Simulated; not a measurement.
**CH₃F₃GeS: inputs that go wrong**

3 inputs were typed for CH₃F₃GeS. Each is run as it stands; the log then has to tell whether the result can be used.

Method: the settings change from run to run; program: unnamed code, Gaussian basis.

## 1. The molecule

The structure was relaxed beforehand with PBE0-D4 in a triple-zeta def2 set.

SMILES `C[S][Ge]([F])([F])[F]`, 9 atoms, charge 0, spin multiplicity 1.

Atoms are counted from 1 here; the program's logs count them from 0.

Bond lengths: C1–S2 1.823 Å, C1–H7 1.089 Å, C1–H8 1.088 Å, C1–H9 1.088 Å, S2–Ge3 2.159 Å, Ge3–F4 1.713 Å, Ge3–F5 1.706 Å, Ge3–F6 1.713 Å. Angles: S2–C1–H7 105.2°, S2–C1–H8 111.1°, S2–C1–H9 111.1°, H7–C1–H8 109.1°, H7–C1–H9 109.2°, H8–C1–H9 110.9°, C1–S2–Ge3 97.8°, S2–Ge3–F4 113.6°, S2–Ge3–F5 111.4°, S2–Ge3–F6 113.6°, F4–Ge3–F5 107.0°, F4–Ge3–F6 103.7°, F5–Ge3–F6 107.1°.

## 2. Input 1

Contents of in.yaml:

```yaml
crystal:
  periodic: [false, false, false]
  atoms:
    - {symbol: C, position_ang: [-0.156717, -1.200120, 1.027612]}
    - {symbol: S, position_ang: [1.534123, -0.514788, 0.119315]}
    - {symbol: Ge, position_ang: [0.434050, 1.154762, -0.937613]}
    - {symbol: F, position_ang: [-1.008333, 0.099875, -2.037538]}
    - {symbol: F, position_ang: [1.034827, 2.162896, -2.036879]}
    - {symbol: F, position_ang: [-0.752373, 2.198728, -0.022963]}
    - {symbol: H, position_ang: [0.422500, -2.192340, 1.666504]}
    - {symbol: H, position_ang: [-0.741678, -1.677453, 0.181954]}
    - {symbol: H, position_ang: [-0.806652, -0.262857, 1.975317]}
basis:
  gaussian: {orbitals: cc-pVDZ}
magnetization: {spin_polarized: true, initial_magnetization: 8}
hamiltonian: {xc: {name: PBE0-DH}}
output: {forces: true}
```

Command:

```console
$ dft run in.yaml --threads 4 --pin off --events-out ev --progress --plain --max-ram 11315MiB
```

Output:

```text
Functional definition: PBE0-DH
  name "PBE0-DH"
  cite "Brémond & Adamo, J. Chem. Phys. 135, 024106 (2011) doi:10.1063/1.3604569"
  cite "Perdew, Burke & Ernzerhof, Phys. Rev. Lett. 77, 3865 (1996) doi:10.1103/PhysRevLett.77.3865"
  parameter a = 1/2
  parameter c = 1/8
  exchange = (1 - a)*pbe_x + a*exact_x
  correlation = (1 - c)*pbe_c + c*(mp2_os + mp2_ss)
1177 factors; integrals over basis functions are off by at most 8.8e-4 eV
mean field evaluation 1: about -76529.9353 eV, gradient 3.5e1 eV
mean field evaluation 2: about -76530.0192 eV, gradient 3.5e1 eV
mean field evaluation 4: about -76534.6618 eV, gradient 2.4e1 eV
mean field evaluation 8: about -76537.6099 eV, gradient 1.1e0 eV
mean field evaluation 16: about -76537.7638 eV, gradient 1.4e-1 eV
mean field evaluation 32: about -76537.8070 eV, gradient 6.4e-4 eV
mean field evaluation 64: about -76537.7096 eV, gradient 5.2e-1 eV
mean field evaluation 96: about -76531.2150 eV, gradient 3.1e1 eV
mean field evaluation 128: about -76537.7609 eV, gradient 2.6e-1 eV
mean field -76537.80699462 eV, -2812.7125278632 hartree, gradient 1.9e-7 eV, S^2 20.015403; 8 other end points of the search recorded, 0 dependent functions left out
18 core orbitals not correlated: weight in the atoms' cores, before any rotation towards them, 1.000 or more for the frozen orbitals, at most 0.000 for the correlated occupied ones
reference -76537.80701501 eV, -2812.7125286129 hartree; 28, 20 occupied and 70, 78 virtual orbitals, 1177 factors
second order -27.65511602 eV of doubles, -0.00000000 eV of singles
the calculation of the forces begins
Total energy: -76541.26390452 eV, -2812.8395669589 hartree
Atom 0 at    -0.156717    -1.200120     1.027612 Å, force    -2.917305   -10.433070    -0.727301 eV/Å
Atom 1 at     1.534123    -0.514788     0.119315 Å, force     8.203501    -1.966992    -0.899060 eV/Å
Atom 2 at     0.434050     1.154762    -0.937613 Å, force    -0.851091     2.262551     6.460825 eV/Å
Atom 3 at    -1.008333     0.099875    -2.037538 Å, force    -3.142351    -1.479628    -2.164363 eV/Å
Atom 4 at     1.034827     2.162896    -2.036879 Å, force     2.255714     3.974307    -5.650789 eV/Å
Atom 5 at    -0.752373     2.198728    -0.022963 Å, force    -0.729861    -0.634523    -0.615796 eV/Å
Atom 6 at     0.422500    -2.192340     1.666504 Å, force    -0.824858     3.222258    -0.692468 eV/Å
Atom 7 at    -0.741678    -1.677453     0.181954 Å, force     0.392651     1.034847     0.027219 eV/Å
Atom 8 at    -0.806652    -0.262857     1.975317 Å, force    -2.386400     4.020251     4.261733 eV/Å
Dipole moment:     0.230707    -1.545406    -0.060557 e Å
```

Wall time 38 s (4 threads of Arm Neoverse V2, shared host); peak memory 0.71 GiB.

**Diagnosis.** The run converged, but a converged run isn't a right one. The spin is set far too high for this molecule. Its coordinates are also moved off the relaxed structure (shortest distance 1.13 Å, against 1.09 Å), and have to be restored too. It asks for 8 unpaired electrons; the ground state has 0. Its energy belongs to an excited spin state, not the ground state. Fix: set initial_magnetization back to that of the ground state.

## 3. Input 2

Contents of in.yaml:

```yaml
crystal:
  periodic: [false, false, false]
  atoms:
    - {symbol: C, position_ang: [0.154264, -0.903889, 1.136591]}
    - {symbol: S, position_ang: [1.211012, -0.561663, 0.114079]}
    - {symbol: Ge, position_ang: [0.369000, 1.002556, -1.145996]}
    - {symbol: F, position_ang: [-0.758486, 0.265442, -1.845208]}
    - {symbol: F, position_ang: [1.227773, 2.271410, -1.851411]}
    - {symbol: F, position_ang: [-0.658730, 2.187852, -0.123191]}
    - {symbol: H, position_ang: [0.512883, -2.060610, 1.606197]}
    - {symbol: H, position_ang: [-0.694366, -1.801340, 0.123621]}
    - {symbol: H, position_ang: [-0.286576, -0.431890, 1.866920]}
basis:
  gaussian: {orbitals: LANL2DZ, final_grid: {core_spheres: 8, valence_spheres: 7, degree: 23}}
total_charge: 1
magnetization: {spin_polarized: true, initial_magnetization: 1}
hamiltonian: {xc: {name: wB97}}
```

Launched as before.

Output:

```text
Error: <dir> can't be read: No such file or directory (os error 2)
```

Run time: 0.05 s. Hardware: 4 threads of Arm Neoverse V2, shared host.

What is wrong: The program refused the input before any cycle. Its message: «<dir> can't be read: No such file or directory (os error 2)» The basis set isn't in the library under that name. Fix: choose a basis that the program's library holds for every element. The input also asks for charge 1 and multiplicity 2, not those of the species named; set them back first. Its coordinates are also moved off the relaxed structure.

## 4. Input 3

Contents of in.yaml:

```yaml
crystal:
  periodic: [false, false, false]
  atoms:
    - {symbol: C, position_ang: [-0.134955, -1.243350, 0.995694]}
    - {symbol: S, position_ang: [1.327609, -0.358725, 0.182478]}
    - {symbol: Ge, position_ang: [0.231311, 1.117395, -0.868989]}
    - {symbol: F, position_ang: [-0.901850, 0.501559, -2.003333]}
    - {symbol: F, position_ang: [1.288815, 2.153423, -1.825970]}
    - {symbol: F, position_ang: [-0.724072, 2.115587, 0.175330]}
    - {symbol: H, position_ang: [0.331199, -1.980404, 1.503772]}
    - {symbol: H, position_ang: [-0.734992, -1.651318, 0.254187]}
    - {symbol: H, position_ang: [-0.580588, -0.545608, 1.654018]}
basis:
  gaussian: {orbitals: cc-pVTZ-DK, nuclear_model: gaussian}
magnetization: {spin_polarized: true, initial_magnetization: 1}
hamiltonian: {xc: {name: BLYP}}
```

Same command.

Output:

```text
Error: a molecule whose nuclei and cores have a total charge of 84 cannot have a net charge of 0 together with 1 unpaired electrons
```

Run time: 0.05 s. Hardware: 4 threads of Arm Neoverse V2, shared host.

**Diagnosis.** The program refused the input. The number of unpaired electrons doesn't fit the electron count. Its coordinates are also moved off the relaxed structure (shortest distance 1.01 Å, against 1.09 Å), and have to be restored too. Fix: make charge and initial_magnetization agree: an even electron count takes an even number of unpaired electrons.

## 5. How the tries ended

| input | level | ended | cause | time |
| --- | --- | --- | --- | --- |
| 1 | PBE0-DH/cc-pVDZ | converged | the spin is set far too high for this molecule | 38 s |
| 2 | wB97/LANL2DZ | refused | the basis set isn't in the library under that name | 0.05 s |
| 3 | BLYP/cc-pVTZ-DK | refused | the number of unpaired electrons doesn't fit the electron count | 0.05 s |

In words: 1 converged, 2 refused. A refusal costs next to no computing time. The dangerous case is the input that converges on a wrong geometry, charge, spin, basis or grid: often only a look at the input shows it.
